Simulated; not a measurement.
# In3Se: a frozen normal mode

This session takes In3Se and sets out to freeze in mode 9 at growing amplitude.

Method: DFT PBEsol, scalar-relativistic, plane waves, PAW.

2 further runs of the same task are left out: 2 set aside as unsound or not needed.

### 1 The system as given

Symmetry: Pm-3m, No. 221, cubic system. Conventional cell: a = 4.668 Å, b = 4.668 Å, c = 4.668 Å, α = 90.00°, β = 90.00°, γ = 90.00°. In (site symmetry 4/mmm) has 8 In at 3.30 Å and 4 Se at 3.30 Å as nearest neighbours. Around Se (site symmetry m-3m) lie 12 In at 3.30 Å.

Structure file:

```
CELL_PARAMETERS angstrom
4.66842 0.00000 0.00000
0.00000 4.66842 0.00000
0.00000 0.00000 9.33684
ATOMIC_POSITIONS crystal
In 0.00000 0.50000 0.25000
In 0.00000 0.50000 0.75000
In 0.50000 0.00000 0.25000
In 0.50000 0.00000 0.75000
In 0.50000 0.50000 0.00000
In 0.50000 0.50000 0.50000
Se 0.00000 0.00000 0.00000
Se 0.00000 0.00000 0.50000
```

It goes back to an entry of the Materials Project, which need not be the stable form.

It is built from the cell relaxed beforehand with the same method (25.44 Å³/atom).

### 2 Zero of energy

The cell is repeated 2 times, 8 atoms in all. Reference values: F = -44001.7513 eV; pressure -0.01 GPa; largest force 0.000 eV/Å; gap on the mesh none (metal). It was computed beforehand with the settings of the runs below.

### 3 Setting up a frozen normal mode

Mode 9 of the phonon run on this cell, counted from the lowest, is frozen in: each atom moves by x times its row below, so x is the largest displacement.

```
atom      ux      uy     uz
 In1   0.000  -0.284  0.000
 In2   0.000  -0.284  0.000
 In3  -0.284   0.000  0.000
 In4  -0.284   0.000  0.000
 In5   0.707   0.707  0.000
 In6  -0.140  -0.140  0.000
 Se7   0.300   0.300  0.000
 Se8  -0.298  -0.298  0.000
```

### 4 At x = -0.120 Å

Input file input.yaml:

```yaml
crystal:
  lattice:
    - [4.668420868, 0.0, 0.0]
    - [0.0, 4.668420868, 0.0]
    - [0.0, 0.0, 9.336841736]
  atoms:
    - { symbol: In, position: [7.4434e-06, 0.5073084026, 0.25] }
    - { symbol: In, position: [7.4434e-06, 0.5073084026, 0.75] }
    - { symbol: In, position: [0.5073084026, 7.4434e-06, 0.25] }
    - { symbol: In, position: [0.5073084026, 7.4434e-06, 0.75] }
    - { symbol: In, position: [0.4818240865, 0.4818240865, 0.0] }
    - { symbol: In, position: [0.503592526, 0.503592526, 0.5] }
    - { symbol: Se, position: [-0.0077208281, -0.0077208281, 0.0] }
    - { symbol: Se, position: [0.0076505969, 0.0076505969, 0.5] }
basis:
  ecutwfc: 420
kpoints:
  mp_grid: { grid: [10, 10, 6] }
hamiltonian:
  xc: pbesol
scf:
  occupations: { method: gaussian, width: 0.15 }
output:
  forces: true
  stress: true
  eigenvalues: true
```

Launch:

```console
$ dft run input.yaml --threads 2 --pin off --max-ram 5120MiB --backend cpu --events-out ev --progress --plain --runs-dir out
```

The log of the run (excerpt; [...] marks lines left out):

```text
Warning: RAYON_NUM_THREADS=2 ignored (pool sized by the plan → 2); use --threads N
[...]
Pseudopotentials: kind: paw
Pseudopotential: In, paw, valence charge 13, recommended cutoff 420 eV (normal), In.paw
Pseudopotential: Se, paw, valence charge 16, recommended cutoff 420 eV (normal), Se.paw
Functional definition: PBEsol
[...]
Crystal: 8 atoms, lattice volume = 203.489 Å³
Basis set: ecut = 420 eV, 3919 PW (Γ), exchange–correlation on 64×64×128 points (8 copies of the dense FFT grid, shifted against one another)
Bands: 66, of which v1, the nominal top of the filled ones, is band 55 counted from 1 (54 counted from 0)
Symmetry: 4 space group operations
Space group: Amm2 (ITA 38), of the structure as read, at distance tolerance 5.9e-5 Å
k-points: 124 of 600 (time reversal used)
[...]
SCF iter   1: F=—  HF=-44001.766157 eV  |F-HF|=—  |Δ(HF+E_count)|=         —  Δρ=3.72e-3  dr2=5.05e-2  ethr=1.77e-3  ⟨swp⟩=7.3  Hψ=31302  notcnv=0
[...]
SCF iter   8: F=-44001.743003 eV  HF=-44001.743003 eV  |F-HF|=1.73e-9  |Δ(HF+E_count)|=   9.91e-8  Δρ=2.70e-6  dr2=1.78e-8  ethr=9.09e-11  ⟨swp⟩=9.0  Hψ=37117  notcnv=0
[...]
SCF converged after 8 iterations
Free energy (F): -44001.743003 eV
[...]
E sigma→0 (E₀):  -44001.726188 eV
Entropy (-TS):   -0.033630 eV (-4.204 meV/atom)
Fermi energy:    9.914356 eV
[...]
--- Forces (eV/Å), atoms counted from 1 ---
  atom   1  In     0.00058915    -0.02500756     0.00734651
  atom   2  In     0.00058915    -0.02500756    -0.00734651
  atom   3  In    -0.02500756     0.00058915     0.00734651
  atom   4  In    -0.02500756     0.00058915    -0.00734651
  atom   5  In     0.06060937     0.06060937     0.00000000
  atom   6  In    -0.01188906    -0.01188906     0.00000000
  atom   7  Se     0.01737976     0.01737976     0.00000000
  atom   8  Se    -0.01726316    -0.01726316     0.00000000
[...]
--- Stress (GPa, compression-positive) ---
        0.020433      -0.040425       0.000000
       -0.040425       0.020433       0.000000
        0.000000       0.000000       0.024426
  P = ⅓ Tr σ = 0.0218 GPa (0.218 kbar)
--- Band table (eV; the first three rows and the last of 124) ---
[...]
```

It took 54 s on 2 threads of Intel Xeon Platinum 8488C (Sapphire Rapids), shared host; peak memory 1.3 GiB.

### 5 Point x = 0.090 Å

Input file input.yaml:

```yaml
crystal:
  lattice:
    - [4.668420868, 0.0, 0.0]
    - [0.0, 4.668420868, 0.0]
    - [0.0, 0.0, 9.336841736]
  atoms:
    - { symbol: In, position: [-5.5826e-06, 0.4945186981, 0.25] }
    - { symbol: In, position: [-5.5826e-06, 0.4945186981, 0.75] }
    - { symbol: In, position: [0.4945186981, -5.5826e-06, 0.25] }
    - { symbol: In, position: [0.4945186981, -5.5826e-06, 0.75] }
    - { symbol: In, position: [0.5136319351, 0.5136319351, 0.0] }
    - { symbol: In, position: [0.4973056055, 0.4973056055, 0.5] }
    - { symbol: Se, position: [0.0057906211, 0.0057906211, 0.0] }
    - { symbol: Se, position: [-0.0057379477, -0.0057379477, 0.5] }
basis:
  ecutwfc: 420
kpoints:
  mp_grid: { grid: [10, 10, 6] }
hamiltonian:
  xc: pbesol
scf:
  occupations: { method: gaussian, width: 0.15 }
output:
  forces: true
  stress: true
  eigenvalues: true
```

Launch:

```console
$ dft run input.yaml --threads 2 --pin off --max-ram 5120MiB --backend cpu --events-out ev --progress --plain --runs-dir out
```

The log of the run (excerpt; [...] marks lines left out):

```text
[...]
SCF converged after 8 iterations
Free energy (F): -44001.746639 eV
[...]
E sigma→0 (E₀):  -44001.729783 eV
Entropy (-TS):   -0.033712 eV (-4.214 meV/atom)
Fermi energy:    9.914126 eV
[...]
--- Forces (eV/Å), atoms counted from 1 ---
  atom   1  In    -0.00023999     0.01866052     0.00414592
  atom   2  In    -0.00023999     0.01866052    -0.00414592
  atom   3  In     0.01866052    -0.00023999     0.00414592
  atom   4  In     0.01866052    -0.00023999    -0.00414592
  atom   5  In    -0.04571900    -0.04571900     0.00000000
  atom   6  In     0.00898206     0.00898206     0.00000000
  atom   7  Se    -0.01321792    -0.01321792     0.00000000
  atom   8  Se     0.01311367     0.01311367     0.00000000
[...]
--- Stress (GPa, compression-positive) ---
        0.009722      -0.022839       0.000000
       -0.022839       0.009722       0.000000
        0.000000       0.000000      -0.000694
  P = ⅓ Tr σ = 0.0063 GPa (0.063 kbar)
--- Band table (eV; the first three rows and the last of 124) ---
[...]
```

Run time: 50 s. Hardware: 2 threads of Intel Xeon Platinum 8488C (Sapphire Rapids), shared host; peak memory 1.3 GiB.

### 6 Point x = -0.060 Å

Input file input.yaml:

```yaml
crystal:
  lattice:
    - [4.668420868, 0.0, 0.0]
    - [0.0, 4.668420868, 0.0]
    - [0.0, 0.0, 9.336841736]
  atoms:
    - { symbol: In, position: [3.7217e-06, 0.5036542013, 0.25] }
    - { symbol: In, position: [3.7217e-06, 0.5036542013, 0.75] }
    - { symbol: In, position: [0.5036542013, 3.7217e-06, 0.25] }
    - { symbol: In, position: [0.5036542013, 3.7217e-06, 0.75] }
    - { symbol: In, position: [0.4909120433, 0.4909120433, 0.0] }
    - { symbol: In, position: [0.501796263, 0.501796263, 0.5] }
    - { symbol: Se, position: [-0.003860414, -0.003860414, 0.0] }
    - { symbol: Se, position: [0.0038252984, 0.0038252984, 0.5] }
basis:
  ecutwfc: 420
kpoints:
  mp_grid: { grid: [10, 10, 6] }
hamiltonian:
  xc: pbesol
scf:
  occupations: { method: gaussian, width: 0.15 }
output:
  forces: true
  stress: true
  eigenvalues: true
```

Launch:

```console
$ dft run input.yaml --threads 2 --pin off --max-ram 5120MiB --backend cpu --events-out ev --progress --plain --runs-dir out
```

The log of the run (excerpt; [...] marks lines left out):

```text
Warning: RAYON_NUM_THREADS=2 ignored (pool sized by the plan → 2); use --threads N
[...]
[... 4 set-up lines as earlier in the session ...]
[...]
Crystal: 8 atoms, lattice volume = 203.489 Å³
Basis set: ecut = 420 eV, 3919 PW (Γ), exchange–correlation on 64×64×128 points (8 copies of the dense FFT grid, shifted against one another)
Bands: 66, of which v1, the nominal top of the filled ones, is band 55 counted from 1 (54 counted from 0)
[... 2 set-up lines as earlier in the session ...]
k-points: 124 of 600 (time reversal used)
[...]
SCF converged after 8 iterations
Free energy (F): -44001.749247 eV
[...]
E sigma→0 (E₀):  -44001.732363 eV
Entropy (-TS):   -0.033768 eV (-4.221 meV/atom)
Fermi energy:    9.913956 eV
[...]
--- Forces (eV/Å), atoms counted from 1 ---
  atom   1  In     0.00006437    -0.01239532     0.00184805
  atom   2  In     0.00006437    -0.01239532    -0.00184805
  atom   3  In    -0.01239532     0.00006437     0.00184805
  atom   4  In    -0.01239532     0.00006437    -0.00184805
  atom   5  In     0.03060690     0.03060690     0.00000000
  atom   6  In    -0.00602099    -0.00602099     0.00000000
  atom   7  Se     0.00890046     0.00890046     0.00000000
  atom   8  Se    -0.00882448    -0.00882448     0.00000000
[...]
--- Stress (GPa, compression-positive) ---
        0.002122      -0.010183       0.000000
       -0.010183       0.002122       0.000000
        0.000000       0.000000      -0.018708
  P = ⅓ Tr σ = -0.0048 GPa (-0.048 kbar)
--- Band table (eV; the first three rows and the last of 124) ---
[...]
```

Wall time 57 s (2 threads of Intel Xeon Platinum 8488C (Sapphire Rapids), shared host); peak memory 1.3 GiB.

### 7 x = 0.030 Å

Input file input.yaml:

```yaml
crystal:
  lattice:
    - [4.668420868, 0.0, 0.0]
    - [0.0, 4.668420868, 0.0]
    - [0.0, 0.0, 9.336841736]
  atoms:
    - { symbol: In, position: [-1.8609e-06, 0.4981728994, 0.25] }
    - { symbol: In, position: [-1.8609e-06, 0.4981728994, 0.75] }
    - { symbol: In, position: [0.4981728994, -1.8609e-06, 0.25] }
    - { symbol: In, position: [0.4981728994, -1.8609e-06, 0.75] }
    - { symbol: In, position: [0.5045439784, 0.5045439784, 0.0] }
    - { symbol: In, position: [0.4991018685, 0.4991018685, 0.5] }
    - { symbol: Se, position: [0.001930207, 0.001930207, 0.0] }
    - { symbol: Se, position: [-0.0019126492, -0.0019126492, 0.5] }
basis:
  ecutwfc: 420
kpoints:
  mp_grid: { grid: [10, 10, 6] }
hamiltonian:
  xc: pbesol
scf:
  occupations: { method: gaussian, width: 0.15 }
output:
  forces: true
  stress: true
  eigenvalues: true
```

Launch:

```console
$ dft run input.yaml --threads 2 --pin off --max-ram 5120MiB --backend cpu --events-out ev --progress --plain --runs-dir out
```

The log of the run (excerpt; [...] marks lines left out):

```text
[...]
SCF converged after 8 iterations
Free energy (F): -44001.750816 eV
[...]
E sigma→0 (E₀):  -44001.733915 eV
Entropy (-TS):   -0.033801 eV (-4.225 meV/atom)
Fermi energy:    9.913851 eV
[...]
--- Forces (eV/Å), atoms counted from 1 ---
  atom   1  In    -0.00000358     0.00618418     0.00046279
  atom   2  In    -0.00000358     0.00618418    -0.00046279
  atom   3  In     0.00618418    -0.00000358     0.00046279
  atom   4  In     0.00618418    -0.00000358    -0.00046279
  atom   5  In    -0.01534227    -0.01534227     0.00000000
  atom   6  In     0.00302075     0.00302075     0.00000000
  atom   7  Se    -0.00447715    -0.00447715     0.00000000
  atom   8  Se     0.00443740     0.00443740     0.00000000
[...]
--- Stress (GPa, compression-positive) ---
       -0.002416      -0.002551       0.000000
       -0.002551      -0.002416       0.000000
        0.000000       0.000000      -0.029544
  P = ⅓ Tr σ = -0.0115 GPa (-0.115 kbar)
--- Band table (eV; the first three rows and the last of 124) ---
[...]
```

It took 54 s on 2 threads of Intel Xeon Platinum 8488C (Sapphire Rapids), shared host; peak memory 1.3 GiB.

### 8 Changed: n_extra_bands 2

input.yaml, as its differences from that of step 7:

```diff
@@ -22,5 +22,6 @@
   occupations: { method: gaussian, width: 0.15 }
+  n_extra_bands: 2
 output:
   forces: true
+  eigenvalues: true
   stress: true
-  eigenvalues: true
```

Launch:

```console
$ dft run input.yaml --threads 2 --pin off --max-ram 5120MiB --backend cpu --events-out ev --progress --plain --runs-dir out
```

The log of the run (excerpt; [...] marks lines left out):

```text
Warning: RAYON_NUM_THREADS=2 ignored (pool sized by the plan → 2); use --threads N
scf.n_extra_bands = 2 over 55 filled bands (N_el = 110.0): the run solves 57 bands
[...]
[... 4 set-up lines as earlier in the session ...]
[...]
Crystal: 8 atoms, lattice volume = 203.489 Å³
Basis set: ecut = 420 eV, 3919 PW (Γ), exchange–correlation on 64×64×128 points (8 copies of the dense FFT grid, shifted against one another)
Bands: 57, of which v1, the nominal top of the filled ones, is band 55 counted from 1 (54 counted from 0)
[... 2 set-up lines as earlier in the session ...]
k-points: 124 of 600 (time reversal used)
[...]
SCF converged after 8 iterations
Free energy (F): -44001.750816 eV
[...]
E sigma→0 (E₀):  -44001.733915 eV
Entropy (-TS):   -0.033801 eV (-4.225 meV/atom)
Fermi energy:    9.913855 eV
[...]
--- Forces (eV/Å), atoms counted from 1 ---
  atom   1  In    -0.00000356     0.00618419     0.00046248
  atom   2  In    -0.00000356     0.00618419    -0.00046248
  atom   3  In     0.00618419    -0.00000356     0.00046248
  atom   4  In     0.00618419    -0.00000356    -0.00046248
  atom   5  In    -0.01534221    -0.01534221     0.00000000
  atom   6  In     0.00302066     0.00302066     0.00000000
  atom   7  Se    -0.00447685    -0.00447685     0.00000000
  atom   8  Se     0.00443711     0.00443711     0.00000000
[...]
--- Stress (GPa, compression-positive) ---
       -0.002432      -0.002551       0.000000
       -0.002551      -0.002432       0.000000
        0.000000       0.000000      -0.029561
  P = ⅓ Tr σ = -0.0115 GPa (-0.115 kbar)
--- Band table (eV; the first three rows and the last of 124) ---
[...]
```

Run time: 54 s. Hardware: 2 threads of Intel Xeon Platinum 8488C (Sapphire Rapids), shared host; peak memory 1.3 GiB.

| run | ending | energy change | pressure (GPa) | gap (eV) | force (eV/Å) | cycles | time |
| --- | --- | --- | --- | --- | --- | --- | --- |
| step 7 | converged | 0 | 0.0 | 0.00 | 0.02 | 8 | 54 s |
| variant | converged | 0.0 meV/atom | 0.0 | 0.00 | 0.02 | 8 | 54 s |

Energy and cycle count are those of the reference, so the change (band count) left the result and the number of cycles as they were.

### 9 x = 0.105 Å

Input file input.yaml:

```yaml
crystal:
  lattice:
    - [4.668420868, 0.0, 0.0]
    - [0.0, 4.668420868, 0.0]
    - [0.0, 0.0, 9.336841736]
  atoms:
    - { symbol: In, position: [-6.513e-06, 0.4936051477, 0.25] }
    - { symbol: In, position: [-6.513e-06, 0.4936051477, 0.75] }
    - { symbol: In, position: [0.4936051477, -6.513e-06, 0.25] }
    - { symbol: In, position: [0.4936051477, -6.513e-06, 0.75] }
    - { symbol: In, position: [0.5159039243, 0.5159039243, 0.0] }
    - { symbol: In, position: [0.4968565398, 0.4968565398, 0.5] }
    - { symbol: Se, position: [0.0067557246, 0.0067557246, 0.0] }
    - { symbol: Se, position: [-0.0066942723, -0.0066942723, 0.5] }
basis:
  ecutwfc: 420
kpoints:
  mp_grid: { grid: [10, 10, 6] }
hamiltonian:
  xc: pbesol
scf:
  occupations: { method: gaussian, width: 0.15 }
output:
  forces: true
  stress: true
  eigenvalues: true
```

Launch:

```console
$ dft run input.yaml --threads 2 --pin off --max-ram 5120MiB --backend cpu --events-out ev --progress --plain --runs-dir out
```

The log of the run (excerpt; [...] marks lines left out):

```text
Warning: RAYON_NUM_THREADS=2 ignored (pool sized by the plan → 2); use --threads N
[...]
[... 4 set-up lines as earlier in the session ...]
[...]
Crystal: 8 atoms, lattice volume = 203.489 Å³
Basis set: ecut = 420 eV, 3919 PW (Γ), exchange–correlation on 64×64×128 points (8 copies of the dense FFT grid, shifted against one another)
Bands: 66, of which v1, the nominal top of the filled ones, is band 55 counted from 1 (54 counted from 0)
[... 2 set-up lines as earlier in the session ...]
k-points: 124 of 600 (time reversal used)
[...]
SCF converged after 8 iterations
Free energy (F): -44001.744948 eV
[...]
E sigma→0 (E₀):  -44001.728111 eV
Entropy (-TS):   -0.033674 eV (-4.209 meV/atom)
Fermi energy:    9.914234 eV
[...]
--- Forces (eV/Å), atoms counted from 1 ---
  atom   1  In    -0.00038918     0.02182206     0.00563397
  atom   2  In    -0.00038918     0.02182206    -0.00563397
  atom   3  In     0.02182206    -0.00038918     0.00563397
  atom   4  In     0.02182206    -0.00038918    -0.00563397
  atom   5  In    -0.05319592    -0.05319592     0.00000000
  atom   6  In     0.01044309     0.01044309     0.00000000
  atom   7  Se    -0.01532128    -0.01532128     0.00000000
  atom   8  Se     0.01520818     0.01520818     0.00000000
[...]
--- Stress (GPa, compression-positive) ---
        0.014686      -0.031023       0.000000
       -0.031023       0.014686       0.000000
        0.000000       0.000000       0.010984
  P = ⅓ Tr σ = 0.0135 GPa (0.135 kbar)
--- Band table (eV; the first three rows and the last of 124) ---
[...]
```

Run time: 52 s. Hardware: 2 threads of Intel Xeon Platinum 8488C (Sapphire Rapids), shared host; peak memory 1.3 GiB.

### 10 All points together

The scan, with free energies counted from the undisturbed cell:

```
 x (Å)  ΔE (meV/cell)  force along the mode (eV/Å)  pressure (GPa)
-0.120            8.3                        0.138             0.0
-0.060            2.1                        0.070             0.0
 0.000            0.0                        0.000             0.0
 0.030            0.5                       -0.035             0.0
 0.090            4.7                       -0.104             0.0
 0.105            6.4                       -0.121             0.0
```

Not run, since symmetry makes them alike: 0.120 repeats -0.120, -0.090 repeats 0.090, 0.060 repeats -0.060, -0.030 repeats 0.030. Energy, pressure and gap are the same there.

### 11 What came out

| quantity | value |
| --- | --- |
| harmonic wavenumber of the mode | 41 cm⁻¹ |
| the same from the force at an amplitude of 0.030 Å | 41 cm⁻¹ |
| step 8, run with n_extra_bands 2 (against step 7) | 0.0 meV/atom |

What this shows: The force at the smallest amplitude gives 41 cm⁻¹ against 41 cm⁻¹ from the phonon run, so the curve is close to a parabola there. No sampled point lies below the undisturbed cell. The final runs have no spin polarisation, so no magnetic state was tried and one may lie lower.
